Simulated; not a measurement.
# Si2H3F3: one molecule under many settings, part 2 of 2

Gaussian basis; the settings change from run to run. Earlier steps stand in the parts before.

## 7. RPBE/def2-mTZVPP

Options: atoms shaken by 0.08 Å, D3(BJ) dispersion.

in.yaml

```yaml
crystal:
  periodic: [false, false, false]
  atoms:
    - {symbol: F, position_ang: [-2.180905, 0.639273, -0.006702]}
    - {symbol: Si, position_ang: [-0.618543, 1.109358, 0.039071]}
    - {symbol: Si, position_ang: [0.406027, -1.008792, 0.072634]}
    - {symbol: F, position_ang: [0.516239, -1.638266, -1.470619]}
    - {symbol: F, position_ang: [2.127080, -0.658884, 0.212458]}
    - {symbol: H, position_ang: [-0.267448, 1.656154, 1.304542]}
    - {symbol: H, position_ang: [-0.058024, 1.846495, -1.043848]}
    - {symbol: H, position_ang: [0.335353, -2.057407, 0.764647]}
basis:
  gaussian: {orbitals: def2-mTZVPP}
hamiltonian: {xc: {name: RPBE}, dispersion: d3bj}
```

Run with:

```sh
dft run in.yaml --threads 4 --pin off --events-out ev --progress --plain --max-ram 10444MiB
```

Output:

```text
Functional definition: RPBE
  name "RPBE"
  cite "Hammer, Hansen & Nørskov, Phys. Rev. B 59, 7413 (1999) doi:10.1103/PhysRevB.59.7413"
  cite "Perdew, Burke & Ernzerhof, Phys. Rev. Lett. 77, 3865 (1996) doi:10.1103/PhysRevLett.77.3865"
  parameter kappa = 0.804
  parameter beta = 0.06672455060314922
  exchange = rpbe_x(kappa = kappa, mu = beta*pi^2/3)
  correlation = pbe_c(beta = beta)
1118 factors; their error is unknown
mean field evaluation 1: about -23954.0746 eV, gradient 5.9e1 eV
mean field evaluation 2: about -23927.4590 eV, gradient 1.5e2 eV
mean field evaluation 4: about -23958.9847 eV, gradient 9.3e0 eV
mean field evaluation 8: about -23959.1050 eV, gradient 4.9e-2 eV
mean field evaluation 16: about -23959.0856 eV, gradient 1.5e-5 eV
mean field -23959.08560879 eV, -880.4801560714 hartree, gradient 1.5e-5 eV, S^2 0.000000; 0 other end points of the search recorded, 0 dependent functions left out
reference -23959.08564830 eV, -880.4801575235 hartree; 29, 29 occupied and 112, 112 virtual orbitals, 1118 factors
Total energy: -23960.09750403 eV, -880.5173425355 hartree
```

Run time: 0.8 s. Hardware: 4 threads of AMD EPYC 7B13, shared host; peak memory 0.41 GiB.

## 8. PBEsol/def2-TZVPP

Options: atoms shaken by 0.03 Å, a grid of angular degree 11, D3(BJ) with three-body dispersion.

in.yaml

```yaml
crystal:
  periodic: [false, false, false]
  atoms:
    - {symbol: F, position_ang: [-2.113826, 0.631003, -0.073605]}
    - {symbol: Si, position_ang: [-0.555818, 1.003292, 0.076714]}
    - {symbol: Si, position_ang: [0.649485, -1.002259, -0.058454]}
    - {symbol: F, position_ang: [0.506797, -1.595211, -1.462619]}
    - {symbol: F, position_ang: [2.194099, -0.623689, 0.206251]}
    - {symbol: H, position_ang: [-0.395259, 1.687476, 1.335939]}
    - {symbol: H, position_ang: [-0.173839, 1.928373, -1.058256]}
    - {symbol: H, position_ang: [0.239724, -2.038634, 0.893592]}
basis:
  gaussian: {orbitals: def2-TZVPP, final_grid: {core_spheres: 5, valence_spheres: 4, degree: 11}}
hamiltonian: {xc: {name: PBEsol}, dispersion: d3bjatm}
output: {forces: true}
```

The command is unchanged.

Output:

```text
Functional definition: PBEsol
  name "PBEsol"
  cite "Perdew et al., Phys. Rev. Lett. 100, 136406 (2008) doi:10.1103/PhysRevLett.100.136406"
  cite "Perdew, Burke & Ernzerhof, Phys. Rev. Lett. 77, 3865 (1996) doi:10.1103/PhysRevLett.77.3865"
  parent pbesol
  exchange = pbesol_x
  correlation = pbesol_c
1221 factors; their error is unknown
mean field evaluation 1: about -23890.7359 eV, gradient 5.3e1 eV
mean field evaluation 2: about -23879.0683 eV, gradient 1.1e2 eV
mean field evaluation 4: about -23894.6567 eV, gradient 3.1e0 eV
mean field evaluation 8: about -23894.5843 eV, gradient 8.4e-1 eV
mean field evaluation 16: about -23894.5851 eV, gradient 7.8e-4 eV
mean field -23894.58509195 eV, -878.1098057976 hartree, gradient 5.1e-5 eV, S^2 0.000000; 0 other end points of the search recorded, 0 dependent functions left out
the calculation of the forces begins
reference -23894.58513332 eV, -878.1098073178 hartree; 29, 29 occupied and 190, 190 virtual orbitals, 1221 factors
Total energy: -23894.64796531 eV, -878.1121163511 hartree
Atom 0 at    -2.113826     0.631003    -0.073605 Å, force    -0.385016    -0.125880    -0.035012 eV/Å
Atom 1 at    -0.555818     1.003292     0.076714 Å, force     0.129762    -0.079947    -1.011641 eV/Å
Atom 2 at     0.649485    -1.002259    -0.058454 Å, force     0.462951     1.485201     2.151823 eV/Å
Atom 3 at     0.506797    -1.595211    -1.462619 Å, force    -0.190294    -1.100605    -2.573510 eV/Å
Atom 4 at     2.194099    -0.623689     0.206251 Å, force    -0.085036    -0.124108    -0.003467 eV/Å
Atom 5 at    -0.395259     1.687476     1.335939 Å, force     0.165302     0.465347     0.889051 eV/Å
Atom 6 at    -0.173839     1.928373    -1.058256 Å, force    -0.016386    -0.136448     0.175921 eV/Å
Atom 7 at     0.239724    -2.038634     0.893592 Å, force    -0.081283    -0.383560     0.406835 eV/Å
Dipole moment:     0.017048     0.068346     0.149969 e Å
```

Run time: 1.1 s. Hardware: 4 threads of AMD EPYC 7B13, shared host; peak memory 0.41 GiB.

Largest force 2.805 eV/Å, dipole 0.80 D.

## 9. revPBE0/def2-TZVPP

Options: charge -1, multiplicity 2, restricted open-shell orbitals, coordinates scaled by 0.96, a grid of angular degree 47, D4 dispersion.

in.yaml

```yaml
crystal:
  periodic: [false, false, false]
  atoms:
    - {symbol: F, position_ang: [-2.085663, 0.622851, -0.084214]}
    - {symbol: Si, position_ang: [-0.590352, 0.965459, 0.051920]}
    - {symbol: Si, position_ang: [0.594508, -0.958570, -0.023093]}
    - {symbol: F, position_ang: [0.496667, -1.572464, -1.418621]}
    - {symbol: F, position_ang: [2.063230, -0.605173, 0.218194]}
    - {symbol: H, position_ang: [-0.395521, 1.620484, 1.302916]}
    - {symbol: H, position_ang: [-0.224089, 1.836623, -1.014050]}
    - {symbol: H, position_ang: [0.229634, -1.964026, 0.913285]}
basis:
  gaussian: {orbitals: def2-TZVPP, final_grid: {core_spheres: 20, valence_spheres: 16, degree: 47}}
total_charge: -1
magnetization: {spin_polarized: false, initial_magnetization: 1}
hamiltonian: {xc: {name: revPBE0}, dispersion: d4}
```

The command is unchanged.

Output:

```text
Functional definition: revPBE0
  name "revPBE0"
  cite "Zhang & Yang, Phys. Rev. Lett. 80, 890 (1998) doi:10.1103/PhysRevLett.80.890"
  cite "Adamo & Barone, J. Chem. Phys. 110, 6158 (1999) doi:10.1063/1.478522"
  cite "Perdew, Burke & Ernzerhof, Phys. Rev. Lett. 77, 3865 (1996) doi:10.1103/PhysRevLett.77.3865"
  parameter a = 0.25
  parameter kappa = 1.245
  parameter beta = 0.06672455060314922
  exchange = (1 - a)*pbe_x(kappa = kappa, mu = beta*pi^2/3) + a*exact_x
  correlation = pbe_c(beta = beta)
1227 factors; their error is unknown
mean field evaluation 1: about -23954.5718 eV, gradient 1.7e1 eV
mean field evaluation 2: about -23954.9211 eV, gradient 1.3e1 eV
mean field evaluation 4: about -23955.4316 eV, gradient 1.0e0 eV
mean field evaluation 8: about -23955.4950 eV, gradient 5.3e-2 eV
mean field evaluation 16: about -23955.4950 eV, gradient 4.1e-5 eV
mean field -23955.49502228 eV, -880.3482044511 hartree, gradient 4.1e-5 eV, S^2 0.750000; 2 other end points of the search recorded, 0 dependent functions left out
reference -23955.49507007 eV, -880.3482062073 hartree; 30, 29 occupied and 189, 190 virtual orbitals, 1227 factors
Total energy: -23955.94674310 eV, -880.3648048851 hartree
```

Wall time 5.5 s (4 threads of AMD EPYC 7B13, shared host); peak memory 0.99 GiB.

## 10. wB97M-V/def2-SVPD

Options: a grid of angular degree 11.

in.yaml

```yaml
crystal:
  periodic: [false, false, false]
  atoms:
    - {symbol: F, position_ang: [-2.172565, 0.648803, -0.087723]}
    - {symbol: Si, position_ang: [-0.614950, 1.005687, 0.054083]}
    - {symbol: Si, position_ang: [0.619279, -0.998510, -0.024056]}
    - {symbol: F, position_ang: [0.517362, -1.637983, -1.477730]}
    - {symbol: F, position_ang: [2.149198, -0.630389, 0.227285]}
    - {symbol: H, position_ang: [-0.412001, 1.688004, 1.357204]}
    - {symbol: H, position_ang: [-0.233426, 1.913149, -1.056302]}
    - {symbol: H, position_ang: [0.239203, -2.045861, 0.951339]}
basis:
  gaussian: {orbitals: def2-SVPD, final_grid: {core_spheres: 5, valence_spheres: 4, degree: 11}}
hamiltonian: {xc: {name: wB97M-V}}
```

Launched as before.

Output:

```text
Functional definition: wB97M-V
  name "wB97M-V"
  cite "Mardirossian & Head-Gordon, J. Chem. Phys. 144, 214110 (2016) doi:10.1063/1.4952647"
  cite "Becke, J. Chem. Phys. 107, 8554 (1997) doi:10.1063/1.475007"
  cite "Vydrov & Van Voorhis, J. Chem. Phys. 133, 244103 (2010) doi:10.1063/1.3521275"
  # Of w^i u^j: cxij and so on, Table III.
  parameter omega = 0.3/bohr
  parameter cx = 0.15
  parameter cx01 = 1.007
  parameter cx10 = 0.259
  parameter css00 = 0.443
  parameter css04 = -1.437
  parameter css10 = -4.535
  parameter css20 = -3.390
  parameter css43 = 4.278
  parameter cos00 = 1.000
  parameter cos10 = 1.358
  parameter cos20 = 2.924
  parameter cos21 = -8.812
  parameter cos60 = -1.390
  parameter cos61 = 9.142
  parameter b = 6.0
  parameter c = 0.01
  gx(w, u) = 1 - cx + cx01*u + cx10*w
  gss(w, u) = css00 + css04*u^4 + css10*w + css20*w^2 + css43*w^4*u^3
  gos(w, u) = cos00 + cos10*w + (cos20 + cos21*u)*w^2 + (cos60 + cos61*u)*w^6
  exchange = spin_sum(e_x_unif_sr(omega)*gx(b97_w, b97_u_x)) + cx*exact_x_sr(omega) + exact_x_lr(omega)
  correlation = spin_sum(e_c_pw_mod_same_spin*gss(b97_w, b97_u_same))
      + integral(e_c_pw_mod_opposite_spin*gos(b97_w_opposite, b97_u_opposite)) + vv10(b, c)
1221 factors; their error is unknown
528 factors; integrals over basis functions are off by at most 1.3e-5 eV
mean field evaluation 1: about -23941.1797 eV, gradient 4.9e1 eV
mean field evaluation 2: about -23940.3154 eV, gradient 5.8e1 eV
mean field evaluation 4: about -23945.1497 eV, gradient 7.9e-1 eV
mean field evaluation 8: about -23945.2267 eV, gradient 4.2e-2 eV
mean field -23945.22668271 eV, -879.9708499321 hartree, gradient 6.7e-5 eV, S^2 0.000000; 0 other end points of the search recorded, 0 dependent functions left out
reference -23945.22677733 eV, -879.9708534092 hartree; 29, 29 occupied and 112, 112 virtual orbitals, 1221 factors
Total energy: -23945.22677733 eV, -879.9708534092 hartree
```

It took 2 s on 4 threads of AMD EPYC 7B13, shared host; peak memory 0.41 GiB.

## 11. All runs side by side

```csv
level,charge,multiplicity,geometry,functions,energy (eV),time
PBE/aug-pcseg-2,0,3,relaxed,307,-23943.696,11 s
B97/cc-pVTZ-DK,0,1,relaxed,200,-23998.594,2.8 s
wB97/def2-TZVP,0,1,relaxed,185,-23962.443,3 s
r2SCANh/x2c-TZVPPall,1,2,relaxed,219,-23988.079,10 s
B3LYP/aug-cc-pVDZ,0,1,scaled,150,-23955.191,2.5 s
RPBE/def2-mTZVPP,0,1,shaken,141,-23960.098,0.8 s
PBEsol/def2-TZVPP,0,1,shaken,219,-23894.648,1.1 s
revPBE0/def2-TZVPP,-1,2,scaled,219,-23955.947,5.5 s
wB97M-V/def2-SVPD,0,1,relaxed,141,-23945.227,2 s
```

## 12. What came out

This closing draws on all 2 parts.

| quantity | value |
| --- | --- |
| runs | 9 |
| quickest | RPBE/def2-mTZVPP, 0.8 s |
| slowest | PBE/aug-pcseg-2, 11 s |
| spread of total energies, same state and geometry | 53.4 eV |

What this shows: Run time spans a factor of 13, from RPBE/def2-mTZVPP to PBE/aug-pcseg-2. The jobs differ in tasks and options as well as level. Some of these runs are scalar-relativistic and others not, which shifts the totals of all-electron atoms past neon by eV; core potentials, where a basis has them, take the core out of the total altogether.
